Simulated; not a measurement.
# GaP: lattice vibrations and screening, part 2 of 4

This session takes GaP and sets out to find the equilibrium cell, relax to small forces and stress and compute the phonons at Γ and, if it has a gap, its response to an electric field.

DFT PBE, scalar-relativistic, plane waves, PAW. The steps go on from the part before.

### 3 The relaxation

The input, input.yaml:

```yaml
crystal:
  lattice:
    - [3.8417188846, 0.0, 0.0]
    - [-1.9208594423, 3.3270261483, 0.0]
    - [0.0, 0.0, 6.33293273]
  atoms:
    - { symbol: Ga, position: [0.66666667, 0.33333333, 0.50005449] }
    - { symbol: Ga, position: [0.33333333, 0.66666667, 5.449e-05] }
    - { symbol: P, position: [0.66666667, 0.33333333, 0.87394551] }
    - { symbol: P, position: [0.33333333, 0.66666667, 0.37394551] }
basis:
  ecutwfc: 240.0
kpoints:
  mp_grid: { grid: [9, 9, 4] }
hamiltonian:
  xc: pbe
scf:
  occupations: { method: gaussian, width: 0.02 }
output:
  forces: true
  stress: true
  eigenvalues: true
  write_density: true
  write_potential: true
  elf: true
  volumetric_format: npy
relax:
  adjacent_minimum: "off"
  f_tol: 0.005
  max_steps: 80
  cell: { stress_tol: 0.05 }
```

Command:

```sh
$ dft run input.yaml --threads 1 --pin off --max-ram 2560MiB --backend cpu --events-out ev --progress --plain --runs-dir out
```

What it wrote:

```text
Warning: basis.ecutwfc = 240 eV is below the records' recommended 420 eV, and the density's cutoff is lower with it unless basis.ecutrho_ratio is high enough to keep the records' density cutoff: compare with a run at a higher cutoff
Warning: RAYON_NUM_THREADS=1 ignored (pool sized by the plan → 1); use --threads N
Engine: dft, x86_64-unknown-linux-gnu
Pseudopotentials: kind: paw
Pseudopotential: Ga, paw, valence charge 13, recommended cutoff 420 eV (normal), Ga.paw
Pseudopotential: P, paw, valence charge 5, recommended cutoff 420 eV (normal), P.paw
Functional definition: PBE
  parameter kappa = 0.804
  parameter beta = 0.06672455060314922
  exchange = pbe_x(kappa = kappa, mu = beta*pi^2/3)
  correlation = pbe_c(beta = beta)
Crystal: 4 atoms, lattice volume = 80.944 Å³
Basis set: ecut = 240 eV, 699 PW (Γ), exchange–correlation on 40×40×64 points (8 copies of the dense FFT grid, shifted against one another)
Bands: 22, of which v1, the nominal top of the filled ones, is band 18 counted from 1 (17 counted from 0)
Symmetry: 12 space group operations
Space group: P63mc (ITA 186), of the structure as read, at distance tolerance 4.3e-5 Å
k-points: 36 of 324 (time reversal used)
Non-local potential: Ga, projectors of the file, l = 0: 2, l = 1: 2, l = 2: 3, l = 3: 1
Non-local potential: P, projectors of the file, l = 0: 2, l = 1: 2, l = 2: 2
PAW form: soft (Blöchl's): semilocal exchange-correlation on the pseudo side does not see the compensation charge
PAW one-centre angular grid: Ga, 590 points (default); XC on 64 Gauss nodes
PAW one-centre angular grid: P, 110 points (default); XC on 64 Gauss nodes
Initial density: superposition of atomic densities (neutral atoms: chi_scale 0, normalization atom), corrected by the library's trained network
Initial wavefunctions: pseudopotential atomic-orbital guess
Functional: x = pbe(κ = 0.804, μ = 0.2195149727645171), c = pbe(β = 0.06672455060314922)
SCF iter   1: F=—  HF=-9075.416761 eV  |F-HF|=—  |Δ(HF+E_count)|=         —  Δρ=1.22e-2  dr2=4.86e-2  ethr=1.77e-3  ⟨swp⟩=6.1  Hψ=3700  notcnv=0
preconditioner: auto → Resta (q_TF=auto, 2.384 Å⁻¹)  ε∞=4.2  [insulator: Δε(μ)=1.351 eV  Ē_g=13.887 eV  σ=0.020 eV  W_gap=1.00  n_scr=22 (ndim 8)  ℏωp=24.8 eV  f_vac=0.034  D(μ)=0.00/eV (n_scr^D=0)  ε∞_Penn≈4.2]
SCF iter   2: F=—  HF=-9074.833737 eV  |F-HF|=—  |Δ(HF+E_count)|=   5.83e-1  Δρ=1.34e-2  dr2=9.86e-2  ethr=1.35e-4  ⟨swp⟩=4.0  Hψ=2586  notcnv=0
SCF iter   3: F=—  HF=-9074.826612 eV  |F-HF|=—  |Δ(HF+E_count)|=   7.13e-3  Δρ=6.97e-3  dr2=2.30e-2  ethr=1.35e-4  ⟨swp⟩=2.0  Hψ=1153  notcnv=0
SCF iter   4: F=—  HF=-9074.816826 eV  |F-HF|=—  |Δ(HF+E_count)|=   9.79e-3  Δρ=4.83e-4  dr2=1.19e-4  ethr=6.40e-5  ⟨swp⟩=2.7  Hψ=1193  notcnv=0
SCF iter   5: F=—  HF=-9074.817035 eV  |F-HF|=—  |Δ(HF+E_count)|=   2.09e-4  Δρ=1.84e-4  dr2=1.07e-5  ethr=3.30e-7  ⟨swp⟩=2.0  Hψ=1416  notcnv=0
SCF iter   6: F=—  HF=-9074.816988 eV  |F-HF|=—  |Δ(HF+E_count)|=   4.77e-5  Δρ=1.91e-5  dr2=3.12e-7  ethr=2.99e-8  ⟨swp⟩=2.0  Hψ=1376  notcnv=0
SCF iter   7: F=-9074.816988 eV  HF=-9074.816988 eV  |F-HF|=3.45e-8  |Δ(HF+E_count)|=   2.94e-7  Δρ=4.46e-6  dr2=2.37e-8  ethr=2.78e-10  ⟨swp⟩=10.2  Hψ=5431  notcnv=0
SCF 1 converged in 7 iterations: F = -9074.816988 eV  dr2 = 2.37e-8
relax step   1: F+E_penalty+E_count = -9074.81698784 eV  Δ(F+E_penalty+E_count) = +0.000e0 eV  max|allowed force component| = 5.174e-3 eV/Å  Δτ_max = 0.0000 Å  P = +2.538 GPa  Ω = 80.944 Å³  (7 SCF iters, dr2 threshold 1.00e-7 eV, accepted)
[... from here on, the SCF cycles and remarks between the steps are left out ...]
relax step   2: F+E_penalty+E_count = -9074.23659161 eV  Δ(F+E_penalty+E_count) = +5.804e-1 eV  max|allowed force component| = 6.353e-3 eV/Å  Δτ_max = 0.0012 Å  P = -4.877 GPa  Ω = 82.718 Å³  energy of the carried Pulay correction = -5.672e-1 eV  (6 SCF iters, dr2 threshold 4.00e-7 eV, rejected (line search))
relax step   3: F+E_penalty+E_count = -9074.62880433 eV  Δ(F+E_penalty+E_count) = +1.882e-1 eV  max|allowed force component| = 2.893e-3 eV/Å  Δτ_max = 0.0002 Å  P = +0.012 GPa  Ω = 81.543 Å³  energy of the carried Pulay correction = -1.930e-1 eV  (8 SCF iters, accepted)
relax step   4: F+E_penalty+E_count = -9074.83136262 eV  Δ(F+E_penalty+E_count) = -2.026e-1 eV  max|allowed force component| = 2.797e-3 eV/Å  Δτ_max = 0.0000 Å  P = +1.963 GPa  Ω = 81.543 Å³  stress off target by 2.12e0 GPa  SCF on the basis re-selected at this cell (its energy is not comparable with the rows above)  (8 SCF iters)
relax step   5: F+E_penalty+E_count = -9074.68375081 eV  Δ(F+E_penalty+E_count) = +1.476e-1 eV  max|allowed force component| = 3.082e-3 eV/Å  Δτ_max = 0.0004 Å  P = +0.545 GPa  Ω = 82.014 Å³  energy of the carried Pulay correction = -1.513e-1 eV  (5 SCF iters, dr2 threshold 4.00e-7 eV, accepted)
relax step   6: F+E_penalty+E_count = -9074.62503487 eV  Δ(F+E_penalty+E_count) = +5.872e-2 eV  max|allowed force component| = 3.418e-3 eV/Å  Δτ_max = 0.0000 Å  P = -0.004 GPa  Ω = 82.197 Å³  energy of the carried Pulay correction = -2.103e-1 eV  (4 SCF iters, dr2 threshold 4.00e-7 eV, accepted)
relax step   7: F+E_penalty+E_count = -9074.83763560 eV  Δ(F+E_penalty+E_count) = -2.126e-1 eV  max|allowed force component| = 4.575e-3 eV/Å  Δτ_max = 0.0000 Å  P = +1.355 GPa  Ω = 82.197 Å³  stress off target by 1.45e0 GPa  SCF on the basis re-selected at this cell (its energy is not comparable with the rows above)  (8 SCF iters)
relax step   8: F+E_penalty+E_count = -9074.69480781 eV  Δ(F+E_penalty+E_count) = +1.428e-1 eV  max|allowed force component| = 6.028e-3 eV/Å  Δτ_max = 0.0002 Å  P = +0.018 GPa  Ω = 82.649 Å³  energy of the carried Pulay correction = -1.448e-1 eV  (5 SCF iters, dr2 threshold 4.00e-7 eV, accepted)
relax step   9: F+E_penalty+E_count = -9074.69203433 eV  Δ(F+E_penalty+E_count) = +2.773e-3 eV  max|allowed force component| = 1.980e-3 eV/Å  Δτ_max = 0.0004 Å  P = -0.007 GPa  Ω = 82.658 Å³  energy of the carried Pulay correction = -1.475e-1 eV  (5 SCF iters, dr2 threshold 2.27e-9 eV, rejected (line search))
relax step  10: F+E_penalty+E_count = -9074.69260188 eV  Δ(F+E_penalty+E_count) = +2.206e-3 eV  max|allowed force component| = 7.058e-4 eV/Å  Δτ_max = 0.0003 Å  P = -0.002 GPa  Ω = 82.656 Å³  energy of the carried Pulay correction = -1.470e-1 eV  (6 SCF iters, accepted)
relax step  11: F+E_penalty+E_count = -9074.82807693 eV  Δ(F+E_penalty+E_count) = -1.355e-1 eV  max|allowed force component| = 8.857e-4 eV/Å  Δτ_max = 0.0000 Å  P = +0.951 GPa  Ω = 82.656 Å³  stress off target by 9.55e-1 GPa  SCF on the basis re-selected at this cell (its energy is not comparable with the rows above)  (8 SCF iters)
relax step  12: F+E_penalty+E_count = -9074.72566241 eV  Δ(F+E_penalty+E_count) = +1.024e-1 eV  max|allowed force component| = 7.804e-5 eV/Å  Δτ_max = 0.0000 Å  P = +0.009 GPa  Ω = 82.981 Å³  energy of the carried Pulay correction = -1.034e-1 eV  (4 SCF iters, dr2 threshold 4.00e-7 eV, accepted)
relax step  13: F+E_penalty+E_count = -9074.82579333 eV  Δ(F+E_penalty+E_count) = -1.001e-1 eV  max|allowed force component| = 1.453e-3 eV/Å  Δτ_max = 0.0000 Å  P = +0.669 GPa  Ω = 82.981 Å³  stress off target by 7.04e-1 GPa  SCF on the basis re-selected at this cell (its energy is not comparable with the rows above)  (7 SCF iters)
relax step  14: F+E_penalty+E_count = -9074.75268677 eV  Δ(F+E_penalty+E_count) = +7.311e-2 eV  max|allowed force component| = 5.221e-4 eV/Å  Δτ_max = 0.0001 Å  P = +0.003 GPa  Ω = 83.212 Å³  energy of the carried Pulay correction = -7.360e-2 eV  (4 SCF iters, dr2 threshold 4.00e-7 eV, accepted)
relax step  15: F+E_penalty+E_count = -9074.83179190 eV  Δ(F+E_penalty+E_count) = -7.911e-2 eV  max|allowed force component| = 1.497e-3 eV/Å  Δτ_max = 0.0000 Å  P = +0.492 GPa  Ω = 83.212 Å³  stress off target by 5.28e-1 GPa  SCF on the basis re-selected at this cell (its energy is not comparable with the rows above)  (7 SCF iters)
relax step  16: F+E_penalty+E_count = -9074.77755185 eV  Δ(F+E_penalty+E_count) = +5.424e-2 eV  max|allowed force component| = 5.074e-4 eV/Å  Δτ_max = 0.0001 Å  P = +0.001 GPa  Ω = 83.384 Å³  energy of the carried Pulay correction = -5.451e-2 eV  (4 SCF iters, dr2 threshold 4.00e-7 eV, accepted)
relax step  17: F+E_penalty+E_count = -9074.82584940 eV  Δ(F+E_penalty+E_count) = -4.830e-2 eV  max|allowed force component| = 1.116e-3 eV/Å  Δτ_max = 0.0000 Å  P = +0.352 GPa  Ω = 83.384 Å³  stress off target by 3.85e-1 GPa  SCF on the basis re-selected at this cell (its energy is not comparable with the rows above)  (7 SCF iters)
relax step  18: F+E_penalty+E_count = -9074.78695254 eV  Δ(F+E_penalty+E_count) = +3.890e-2 eV  max|allowed force component| = 2.563e-4 eV/Å  Δτ_max = 0.0001 Å  P = +0.001 GPa  Ω = 83.507 Å³  energy of the carried Pulay correction = -3.904e-2 eV  (4 SCF iters, dr2 threshold 3.71e-7 eV, accepted)
relax step  19: F+E_penalty+E_count = -9074.83538331 eV  Δ(F+E_penalty+E_count) = -4.843e-2 eV  max|allowed force component| = 9.506e-4 eV/Å  Δτ_max = 0.0000 Å  P = +0.242 GPa  Ω = 83.507 Å³  stress off target by 2.84e-1 GPa  SCF on the basis re-selected at this cell (its energy is not comparable with the rows above)  (7 SCF iters)
relax step  20: F+E_penalty+E_count = -9074.80846608 eV  Δ(F+E_penalty+E_count) = +2.692e-2 eV  max|allowed force component| = 3.163e-4 eV/Å  Δτ_max = 0.0001 Å  P = +0.001 GPa  Ω = 83.593 Å³  energy of the carried Pulay correction = -2.699e-2 eV  (4 SCF iters, dr2 threshold 2.02e-7 eV, accepted)
relax step  21: F+E_penalty+E_count = -9074.85232259 eV  Δ(F+E_penalty+E_count) = -4.386e-2 eV  max|allowed force component| = 5.835e-4 eV/Å  Δτ_max = 0.0000 Å  P = +0.161 GPa  Ω = 83.593 Å³  stress off target by 1.84e-1 GPa  SCF on the basis re-selected at this cell (its energy is not comparable with the rows above)  (7 SCF iters)
relax step  22: F+E_penalty+E_count = -9074.83459510 eV  Δ(F+E_penalty+E_count) = +1.773e-2 eV  max|allowed force component| = 5.292e-5 eV/Å  Δτ_max = 0.0001 Å  P = +0.002 GPa  Ω = 83.649 Å³  energy of the carried Pulay correction = -1.776e-2 eV  (4 SCF iters, dr2 threshold 8.45e-8 eV, accepted)
relax step  23: F+E_penalty+E_count = -9074.85343790 eV  Δ(F+E_penalty+E_count) = -1.884e-2 eV  max|allowed force component| = 6.723e-4 eV/Å  Δτ_max = 0.0000 Å  P = +0.102 GPa  Ω = 83.649 Å³  stress off target by 1.20e-1 GPa  SCF on the basis re-selected at this cell (its energy is not comparable with the rows above)  (6 SCF iters)
relax step  24: F+E_penalty+E_count = -9074.84224636 eV  Δ(F+E_penalty+E_count) = +1.119e-2 eV  max|allowed force component| = 6.029e-4 eV/Å  Δτ_max = 0.0001 Å  P = +0.002 GPa  Ω = 83.685 Å³  energy of the carried Pulay correction = -1.120e-2 eV  (4 SCF iters, dr2 threshold 3.60e-8 eV, accepted)
relax step  25: F+E_penalty+E_count = -9074.85089077 eV  Δ(F+E_penalty+E_count) = -8.644e-3 eV  max|allowed force component| = 8.770e-4 eV/Å  Δτ_max = 0.0000 Å  P = +0.079 GPa  Ω = 83.685 Å³  stress off target by 9.26e-2 GPa  SCF on the basis re-selected at this cell (its energy is not comparable with the rows above)  (6 SCF iters)
relax step  26: F+E_penalty+E_count = -9074.84208654 eV  Δ(F+E_penalty+E_count) = +8.804e-3 eV  max|allowed force component| = 1.231e-5 eV/Å  Δτ_max = 0.0001 Å  P = +0.000 GPa  Ω = 83.713 Å³  energy of the carried Pulay correction = -8.812e-3 eV  (4 SCF iters, dr2 threshold 2.14e-8 eV, accepted)
relax step  27: F+E_penalty+E_count = -9074.85016396 eV  Δ(F+E_penalty+E_count) = -8.077e-3 eV  max|allowed force component| = 3.656e-4 eV/Å  Δτ_max = 0.0000 Å  P = +0.065 GPa  Ω = 83.713 Å³  stress off target by 7.60e-2 GPa  SCF on the basis re-selected at this cell (its energy is not comparable with the rows above)  (6 SCF iters)
relax step  28: F+E_penalty+E_count = -9074.84295258 eV  Δ(F+E_penalty+E_count) = +7.211e-3 eV  max|allowed force component| = 1.402e-6 eV/Å  Δτ_max = 0.0001 Å  P = +0.000 GPa  Ω = 83.736 Å³  energy of the carried Pulay correction = -7.217e-3 eV  (4 SCF iters, dr2 threshold 1.44e-8 eV, accepted)
relax step  29: F+E_penalty+E_count = -9074.85753981 eV  Δ(F+E_penalty+E_count) = -1.459e-2 eV  max|allowed force component| = 6.099e-5 eV/Å  Δτ_max = 0.0000 Å  P = +0.043 GPa  Ω = 83.736 Å³  stress off target by 4.57e-2 GPa  SCF on the basis re-selected at this cell (its energy is not comparable with the rows above)  (6 SCF iters)
basis re-selected at this cell: Δ(F+E_penalty+E_count) = -1.459e-2 eV, ΔP = +0.043 GPa vs the last step (what re-selecting the basis moved, of the pressure what is left beyond the Pulay correction that the steps carried, after the strain that the cell walked since its last selection, with what the two solves' SCF thresholds leave and, on support functions, any second-order correction that the steps lacked; it is no measure of the basis error at this ecutwfc). This SCF's stress stands 4.57e-2 GPa from its target on what of the cell is left free (relax.cell.stress_tol is 5.00e-2 GPa) and its largest allowed force component is 6.10e-5 eV/Å (relax.f_tol is 5.00e-3 eV/Å): within both
SCF converged after 6 iterations
Free energy (F): -9074.857540 eV
Harris-Foulkes:  -9074.857540 eV  (|F-HF|=5.46e-12)
Internal energy: -9074.857540 eV  (E = F + TS)
E sigma→0 (E₀):  -9074.857540 eV
Fermi energy:    7.360347 eV
--- Per-component energies (eV) ---
  E_band       = -157.269657
  E_kinetic    = 372.582783
  E_local      = -4467.434082  (includes V_loc(G=0)·N_el)
  E_nonlocal   = 960.558859
  E_hartree    = 2070.366291
  E_xc         = -259.825471
  E_vxc        = -235.743723  (∫ρ·V_xc dr)
  E_paw        = -5157.605046  (= ΣΔE_a)
  E_vpaw       = -927.890587  (= ΣTr[D̂ρ^β])
  E_aug_tail   = -0.075560  (compensation charges beyond the density's cutoff)
  E_ewald      = -2593.425315
  E_smearing   = -0.000000  (= −TS)
  E_closure    = 0.000000  (closes the sum)
  Σ components = -9074.857540   (vs F -9074.857540, Δ=0.00e0)
--- Forces (eV/Å), atoms counted from 1 ---
  atom   1  Ga    -0.00000000     0.00000000    -0.00006063
  atom   2  Ga     0.00000000    -0.00000000    -0.00006063
  atom   3  P      0.00000000     0.00000000     0.00006134
  atom   4  P      0.00000000    -0.00000000     0.00006134
  max |Σ_I F_I| component: 1.42e-6 eV/Å
--- Stress (GPa, compression-positive) ---
        0.045731       0.000000      -0.000000
        0.000000       0.045731       0.000000
       -0.000000       0.000000       0.037876
  P = ⅓ Tr σ = 0.0431 GPa (0.431 kbar)
--- Band table (eV; the first three rows and the last of 36) ---
  k-point 0: bands = ["-9.2297", "-9.2075", "-9.2075", "-9.2009", "-9.2009", "-9.1963", "-9.1404", "-9.1404", "-9.1327", "-9.1327", "-5.5705", "-3.6672", "0.1730", "5.5347", "5.5347", "6.5613", "6.7243", "6.7243", "7.9962", "8.3655", "10.4248", "10.4248"]
  k-point 1: bands = ["-9.2798", "-9.2078", "-9.2078", "-9.1933", "-9.1933", "-9.1723", "-9.1364", "-9.1364", "-9.1127", "-9.1127", "-5.3808", "-4.1144", "0.9870", "4.9624", "5.6755", "5.6755", "6.5074", "6.5074", "8.2013", "9.2656", "10.6339", "10.6339"]
  k-point 2: bands = ["-9.1933", "-9.1933", "-9.1905", "-9.1905", "-9.1905", "-9.1905", "-9.1065", "-9.1065", "-9.1065", "-9.1065", "-4.8470", "-4.8470", "2.8080", "2.8080", "6.0545", "6.0545", "6.0545", "6.0545", "8.7817", "8.7817", "11.1813", "11.1813"]
  k-point 35: bands = ["-9.3244", "-9.3244", "-9.2668", "-9.2668", "-9.2547", "-9.2547", "-9.2086", "-9.2086", "-9.2080", "-9.2080", "-2.9869", "-2.9869", "0.1759", "0.1759", "2.9428", "2.9428", "5.0575", "5.0575", "9.1752", "9.1752", "11.5960", "11.5960"]
--- Relaxed structure (17 steps of the walk, 15 accepted, 12 SCFs on fresh bases) ---
  F+E_penalty+E_count = -9074.85753981 eV   max|allowed force component| = 6.099e-5 eV/Å   (the final SCF, on the basis selected at the relaxed cell)
  cell:  # Å, volume = 83.7357 Å³
    - [3.8873977868691303, 3.6489050585308087e-33, 7.981979815536147e-33]
    - [-1.9436988934345651, 3.3665852380440717, -3.793487127975247e-33]
    - [2.48122306036297e-32, 5.639143319006749e-34, 6.398262519339785]
  atoms:
    - { symbol: Ga, position: [0.6666666666666666, 0.3333333333333333, 0.4999280358504863] }
    - { symbol: Ga, position: [0.3333333333333333, 0.6666666666666666, -7.196414951370989e-5] }
    - { symbol: P, position: [0.6666666666666666, 0.3333333333333333, 0.8740719641495136] }
    - { symbol: P, position: [0.3333333333333333, 0.6666666666666666, 0.3740719641495136] }
```

It took 64 s on 1 thread of Intel Xeon 6975P-C (Granite Rapids), shared host; peak memory 0.41 GiB.

Relaxation path:

```csv
step,E - E(step 1) (eV/cell),largest force component (eV/Å),pressure (GPa),volume (Å³)
1,0.0000,0.0052,2.54,80.94
2,0.5804,0.0064,-4.88,82.72
3,0.1882,0.0029,0.01,81.54
4,-0.0144,0.0028,1.96,81.54
5,0.1332,0.0031,0.55,82.01
6,0.1920,0.0034,0.00,82.20
7,-0.0206,0.0046,1.36,82.20
8,0.1222,0.0060,0.02,82.65
9,0.1250,0.0020,-0.01,82.66
10,0.1244,0.0007,0.00,82.66
11,-0.0111,0.0009,0.95,82.66
12,0.0913,0.0001,0.01,82.98
13,-0.0088,0.0015,0.67,82.98
14,0.0643,0.0005,0.00,83.21
15,-0.0148,0.0015,0.49,83.21
16,0.0394,0.0005,0.00,83.38
17,-0.0089,0.0011,0.35,83.38
18,0.0300,0.0003,0.00,83.51
19,-0.0184,0.0010,0.24,83.51
20,0.0085,0.0003,0.00,83.59
21,-0.0353,0.0006,0.16,83.59
22,-0.0176,0.0001,0.00,83.65
23,-0.0364,0.0007,0.10,83.65
24,-0.0253,0.0006,0.00,83.68
25,-0.0339,0.0009,0.08,83.68
26,-0.0251,0.0000,0.00,83.71
27,-0.0332,0.0004,0.06,83.71
28,-0.0260,0.0000,0.00,83.74
29,-0.0406,0.0001,0.04,83.74
```

Step 1 is the start. Steps 4, 7, 11, 13, 15, 17, 19, 21 and more each repeat the geometry before them on a plane-wave basis chosen anew, so the energy can jump there without any move. Steps 2, 9 were tried and not accepted. The walk judges its steps with a correction for the finite basis (Pulay term) that this column leaves out, so accepted steps can climb here and lower ones be refused. The cutoff lies under the recommended one, as the log warns, so the cell and pressures carry a basis error.

|  | before | after | change |
| --- | --- | --- | --- |
| a (Å) | 3.842 | 3.887 | +1.2 % |
| b (Å) | 3.842 | 3.887 | +1.2 % |
| c (Å) | 6.333 | 6.398 | +1.0 % |
| volume (Å³/atom) | 20.24 | 20.93 | +3.4 % |
| shortest distance (Å) | 2.357 | 2.384 | +1.1 % |
| space group (0.01 Å) | P6_3mc | P6_3mc | same |

The run keeps the 12 symmetry operations of the start, so it could not have lowered the symmetry.

Density in a lattice plane of the grid's cell (edges 3.89 and 6.40 Å, at 0.333 of the third edge), which holds Ga and P.

Values in e/Å³, 12 rows by 8 columns:
```
 0.30  0.16  0.17  0.39  0.73  0.31  0.46  0.64
 0.19  0.09  0.12  0.30  0.65  0.31  0.43  0.55
 0.11  0.04  0.05  0.15  0.43  0.74  0.67  0.33
 0.06  0.02  0.03  0.10  0.25  0.47  0.42  0.20
 0.13  0.07  0.08  0.15  0.52  2.52  1.69  0.34
 0.22  0.18  0.20  0.29  1.52 34.46 16.42  0.74
 0.30  0.29  0.29  0.30  0.56  2.54  1.70  0.43
 0.19  0.24  0.23  0.19  0.17  0.22  0.20  0.18
 0.11  0.13  0.13  0.09  0.06  0.04  0.04  0.08
 0.06  0.09  0.09  0.06  0.05  0.05  0.05  0.05
 0.13  0.11  0.10  0.12  0.12  0.14  0.13  0.11
 0.22  0.20  0.19  0.26  0.42  0.54  0.52  0.35
```
Columns run along the first of these edges and rows up along the second, over one cell in 8 and 12 even steps from the bottom left corner. Atoms in the plane (fractional): Ga at (0.67, 0.50), P at (0.67, 0.87).

ELF in the same plane.

Values, 12 rows by 8 columns:
```
0.71 0.31 0.41 0.79 0.80 0.05 0.18 0.85
0.57 0.21 0.30 0.68 0.68 0.04 0.12 0.76
0.33 0.06 0.09 0.48 0.79 0.90 0.89 0.70
0.12 0.03 0.04 0.25 0.58 0.53 0.54 0.51
0.27 0.15 0.16 0.26 0.24 0.12 0.17 0.21
0.55 0.53 0.54 0.38 0.18 0.13 0.03 0.23
0.71 0.67 0.68 0.60 0.25 0.13 0.17 0.28
0.57 0.61 0.61 0.55 0.35 0.19 0.20 0.45
0.33 0.48 0.45 0.26 0.09 0.07 0.07 0.12
0.12 0.26 0.23 0.09 0.04 0.03 0.03 0.05
0.27 0.23 0.24 0.28 0.35 0.43 0.42 0.32
0.55 0.22 0.27 0.66 0.79 0.72 0.76 0.76
```
Columns run along the first of these edges and rows up along the second, over one cell in 8 and 12 even steps from the bottom left corner. Atoms in the plane (fractional): Ga at (0.67, 0.50), P at (0.67, 0.87).

Both are smooth fields of the valence electrons: close to the nuclei they are not physical.

The highest ELF values outside the cores: 0.92 on the P–Ga line, 0.8 Å from P.

(Part 2 of 4 ends here.)
